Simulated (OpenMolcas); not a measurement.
# Ir⁵⁺ among point charges: CASSCF and CASPT2 levels and susceptibility

How does a field of 8 point charges split the states of Ir⁵⁺, and what χT follows?

Method: state-averaged CASSCF and CASPT2, spin-orbit coupling by RASSI with atomic mean-field integrals. Code: OpenMolcas 26.06.

## (1) The atom as given

```
Species                           : Ir⁵⁺ (iridium, Z = 77, 72 electrons)
Basis                             : ANO-RCC-VTZP [8s7p5d3f1g], 84 functions
Scalar Hamiltonian                : DKH2, point nucleus
Inactive shells                   : 1s 2s 2p 3s 3p 3d 4s 4p 4d 4f 5s 5p
Active space                      : 4 electrons in 5 orbitals (5d)
Some configurations of this space : 5d⁴
Orbitals                          : optimised for each spin and parity, averaged over all roots
```

The outer shells:

5d4
```
5d [↑ ][↑ ][↑ ][↑ ][  ]
```

The ion sits among 8 point charges of -1.2 e arranged as a cube (Oh), 2.1 Å from the ion.

Each step is its own input file, run in one work folder so that later steps find the files of earlier ones. Labels, J, g values, rates, χT and fits are worked out afterwards by a script from the matrices that RASSI stores. The input lists half of the charges; inversion (Group=XYZ) makes the rest.

## (2) GATEWAY and SEWARD: basis and integrals

Input file a.inp:

```
&GATEWAY
Coord
1

Ir 0.0 0.0 0.0
Basis=ANO-RCC-VTZP
Group=XYZ
NoMove
AngMom=0.0 0.0 0.0
AMFI
XField
4 Angstrom 0
1.212436 1.212436 1.212436 -1.200000
1.212436 1.212436 -1.212436 -1.200000
1.212436 -1.212436 1.212436 -1.200000
1.212436 -1.212436 -1.212436 -1.200000
&SEWARD
```

Command:

```console
OMP_NUM_THREADS=1 MOLCAS_MEM=1689 MOLCAS_PROJECT=a pymolcas a.inp > a.log
```

The log of the run:

```text
Basis set label: IR.ANO-RCC...8S7P5D3F1G.

      Electronic valence basis set:
      ------------------
      Associated Effective Charge  77.000000 au
      Associated Actual Charge     77.000000 au
      Nuclear Model: Point charge

      Shell  nPrim  nBasis  Cartesian Spherical Contaminant
         s      24       8        X
         p      21       7        X
         d      15       5                 X
         f      11       3                 X
         g       4       1                 X
                  Relativistic Douglas-Kroll-Hess integrals:
                    - DKH order of Hamiltonian: 2
                    - DKH order of Properties : 0
                  Atomic mean-field integrals
```

## (3) CASSCF: quintets of even parity, 5 roots

Input file a.inp:

```
&RASSCF
FileOrb=start.orb
Symmetry=1
Spin=5
nActEl=4 0 0
Inactive=15 19
Ras2=5 0
CIRoot=5 5 1
SDav=5
CIMx=300
Iter=120 100
PrWF=0.3
OrbListing=Nothing
MaxOrb=0
>>> COPY $Project.JobIph JOB001
```

start.orb holds the contracted functions of the basis, ordered by shell, or the orbitals of the step before.

The log of the run, shortened:

```text
[...]
      Number of active orbitals                  5
[...]
      Spin quantum number                      2.0
[...]
      Active orbitals                            5   0
[...]
      Number of CSFs                             5
      Number of root(s) required                 5
[...]
      Convergence after  8 iterations
[...]
      Natural orbitals and occupation numbers for root  1
      sym 1:   1.000000   0.000000   1.000000   1.000000   1.000000
      Natural orbitals and occupation numbers for root  2
      sym 1:  -0.000000   1.000000   1.000000   1.000000   1.000000
      Natural orbitals and occupation numbers for root  3
      sym 1:  -0.000000   1.000000   1.000000   1.000000   1.000000
::    RASSCF root number  1 Total energy: -17817.27435777
::    RASSCF root number  2 Total energy: -17817.27435777
::    RASSCF root number  3 Total energy: -17817.27435777
::    RASSCF root number  4 Total energy: -17817.25834966
::    RASSCF root number  5 Total energy: -17817.25834966
```

## (4) Reference wave functions, triplets of even parity, 45 roots

Input file a.inp:

```
&RASSCF
FileOrb=start.orb
Symmetry=1
Spin=3
nActEl=4 0 0
Inactive=15 19
Ras2=5 0
CIRoot=45 45 1
SDav=45
CIMx=300
Iter=120 100
PrWF=0.3
OrbListing=Nothing
MaxOrb=0
>>> COPY $Project.JobIph JOB002
```

The log of the run, shortened:

```text
[...]
      Number of active orbitals                  5
[...]
      Spin quantum number                      1.0
[...]
      Active orbitals                            5   0
[...]
      Number of CSFs                            45
      Number of root(s) required                45
[...]
      Convergence after  7 iterations
[...]
      Natural orbitals and occupation numbers for root  1
      sym 1:   1.078123   0.155828   0.805516   0.261205   1.699328
      Natural orbitals and occupation numbers for root  2
      sym 1:   1.133806   0.308719   1.645687   0.153613   0.758175
      Natural orbitals and occupation numbers for root  3
      sym 1:   0.151853   0.703976   1.582647   0.363036   1.198488
::    RASSCF root number  1 Total energy: -17817.19454768
::    RASSCF root number  2 Total energy: -17817.19454768
::    RASSCF root number  3 Total energy: -17817.19454768
[...]
::    RASSCF root number 27 Total energy: -17817.14909618
::    RASSCF root number 28 Total energy: -17817.14456019
::    RASSCF root number 29 Total energy: -17817.14456019
::    RASSCF root number 30 Total energy: -17817.14456019
```

## (5) CASSCF: singlets of even parity, 50 roots

Input file a.inp:

```
&RASSCF
FileOrb=start.orb
Symmetry=1
Spin=1
nActEl=4 0 0
Inactive=15 19
Ras2=5 0
CIRoot=50 50 1
SDav=50
CIMx=300
Iter=120 100
PrWF=0.3
OrbListing=Nothing
MaxOrb=0
>>> COPY $Project.JobIph JOB003
```

The log of the run, shortened:

```text
[...]
      Number of active orbitals                  5
[...]
      Spin quantum number                      0.0
[...]
      Active orbitals                            5   0
[...]
      Number of CSFs                            50
      Number of root(s) required                50
[...]
      Convergence after  7 iterations
[...]
      Natural orbitals and occupation numbers for root  1
      sym 1:   0.095842   0.095842   1.856237   0.095842   1.856237
      Natural orbitals and occupation numbers for root  2
      sym 1:   1.747535   0.195716   1.120905   0.066604   0.869241
      Natural orbitals and occupation numbers for root  3
      sym 1:   0.644026   0.067683   1.538813   0.419821   1.329657
::    RASSCF root number  1 Total energy: -17817.16416780
::    RASSCF root number  2 Total energy: -17817.15319700
::    RASSCF root number  3 Total energy: -17817.15319700
[...]
::    RASSCF root number 27 Total energy: -17817.08444865
::    RASSCF root number 28 Total energy: -17817.08444865
::    RASSCF root number 29 Total energy: -17817.07368622
::    RASSCF root number 30 Total energy: -17817.07001475
```

## (6) State interaction with spin-orbit coupling

Input file a.inp:

```
&RASSI
NrOfJobIphs=3 5 45 50
1 2 3 4 5
1 2 3 4 5 6 7 8 9 10 11 12 13 14 15 16 17 18 19 20 21 22 23 24 25 26 27
28 29 30 31 32 33 34 35 36 37 38 39 40 41 42 43 44 45
1 2 3 4 5 6 7 8 9 10 11 12 13 14 15 16 17 18 19 20 21 22 23 24 25 26 27
28 29 30 31 32 33 34 35 36 37 38 39 40 41 42 43 44 45 46 47 48 49 50
IphNames
JOB001
JOB002
JOB003
EJob
SpinOrbit
DIPRint=1.0
SOCoupling=1000.0
Subsets=2
Property=9
'ANGMOM' 1 'ANGMOM' 2 'ANGMOM' 3 'MLTPL  1' 1 'MLTPL  1' 2 'MLTPL  1' 3
'AMFI' 1 'AMFI' 2 'AMFI' 3
SOProperty=3
'ANGMOM' 1 'ANGMOM' 2 'ANGMOM' 3
```

The log of the run, shortened:

```text
SPIN-FREE ENERGIES:
  (Shifted by EMIN (a.u.) =     -17817.2743577705)
 SF State       Relative EMIN(au)   Rel lowest level(eV)    D:o, cm**(-1)      L_eff
     1             0.0000000000        0.0000000000              0.0000         2.0
     2             0.0000000000        0.0000000000              0.0000         2.0
     3             0.0000000000        0.0000000000              0.0000         2.0
     4             0.0160081138        0.4356029687           3513.3749         2.0
     5             0.0160081138        0.4356029687           3513.3749         2.0
     6             0.0798100857        2.1717430671          17516.2891         4.3
     7             0.0798100857        2.1717430671          17516.2891         4.3
     8             0.0798100857        2.1717430671          17516.2891         4.3
     9             0.0868756326        2.3640063953          19066.9974         4.7
    10             0.0868756326        2.3640063953          19066.9974         4.7
[...]
Eigenvalues of complex Hamiltonian:
   -----------------------------------
  (Shifted by EMIN (a.u.) =     -17817.2743577705)
 SO State       Relative EMIN(au)   Rel lowest level(eV)    D:o, cm**(-1)     J-value
     1            -0.0704546112        0.0000000000              0.0000         0.2
     2            -0.0466938483        0.6465632979           5214.8847         0.9
     3            -0.0466938483        0.6465632978           5214.8847         0.8
     4            -0.0466938483        0.6465632979           5214.8847         0.9
     5            -0.0277964346        1.1607881221           9362.3876         1.3
     6            -0.0277964346        1.1607881221           9362.3876         1.8
     7            -0.0277964346        1.1607881221           9362.3876         1.7
     8            -0.0227435225        1.2982848650          10471.3736         1.3
     9            -0.0227435224        1.2982848651          10471.3736         2.0
    10            -0.0116011193        1.6014851017          12916.8485         2.1
    11            -0.0116011193        1.6014851018          12916.8485         2.5
[...]
```

Time for these steps: 18 s (1 thread of Intel Xeon 6975P-C (Granite Rapids), shared host).

Spin-free states, with their symmetry labels:

```tsv
state	degeneracy	E (cm-1)	free-ion L (%)
5T2	3	0	D (100)
5E	2	3513	D (100)
3T1	3	17516	H (70)
3T2	3	19067	H (84)
3T1	3	20304	H (68)
3E	2	21844	H (91)
3T2	3	22785	G (69)
3T1	3	22847	P (63)
1A1	1	24184	I (53)
3T1	3	24998	F (38)
3A2	1	25014	F (100)
3T2	3	25140	F (67)
3E	2	26020	G (90)
1T1	3	26592	I (71)
3A1	1	27492	G (100)
3T1	3	28487	G (54)
1T2	3	28866	I (97)
1E	2	30603	G (60)
1A1	1	31301	I (45)
3T2	3	31420	D (95)
1A2	1	31745	I (99)
1T2	3	31792	I (81)
1T1	3	32318	G (70)
3E	2	33326	D (97)
```

With spin-orbit coupling:

```csv
E (cm-1),Degeneracy,Label,2S+1
0.0,1,A1,5
5215,3,T1,5
9362,3,T2,5
10471,2,E,5
12917,3,T1,5
13956,3,T2,5
15620,1,A2,5
16658,3,T2,5
16708,2,E,5
16748,1,A1,5
16856,3,T1,5
22160,1,A1,3
25211,2,E,3
25283,3,T1,3
26289,3,T2,3
27134,1,A1,3
28558,1,A2,3
29789,3,T2,3
30164,3,T1,3
31023,3,T1,3
31502,3,T2,3
31505,2,E,3
33178,3,T1,3
33246,3,T2,3
```

The table of states holds 24 of 43 computed; the rest, higher up, is left out.

Powder χT (cm³ K/mol): 0.00 at 2 K, 0.00 at 5 K, 0.00 at 10 K, 0.00 at 20 K, 0.01 at 50 K, 0.02 at 100 K, 0.02 at 150 K, 0.03 at 200 K, 0.04 at 250 K, 0.05 at 300 K.

A ligand-field fit to the states below 45000 cm-1 gives 10Dq = -3555 cm-1, B = 935 cm-1 and C = 3908 cm-1 (C/B = 4.18), with a deviation of 57 cm-1.

Orbitals of the lowest block (energies include the constant potential of the surroundings):

```tsv
shell	space	energy (hartree)	mean occupation	⟨r²⟩ (bohr²)
1s	inactive	-2806.2113	2.000	0.000388
2s	inactive	-496.6655	2.000	0.00633
2p	inactive	-433.5333	6.000	0.00529
3s	inactive	-118.5659	2.000	0.0413
3p	inactive	-99.6608	6.000	0.0421
3d	inactive	-77.8414	10.000	0.0352
4s	inactive	-26.5366	2.000	0.203
4p	inactive	-20.1896	6.000	0.229
4d	inactive	-12.0389	10.000	0.264
4f	inactive	-2.9771	14.000	0.339
5s	inactive	-4.1225	2.000	1.08
5p	inactive	-2.3099	6.000	1.38
5d	RAS2		4.000	2.33
```

[end of part 1 of 2]
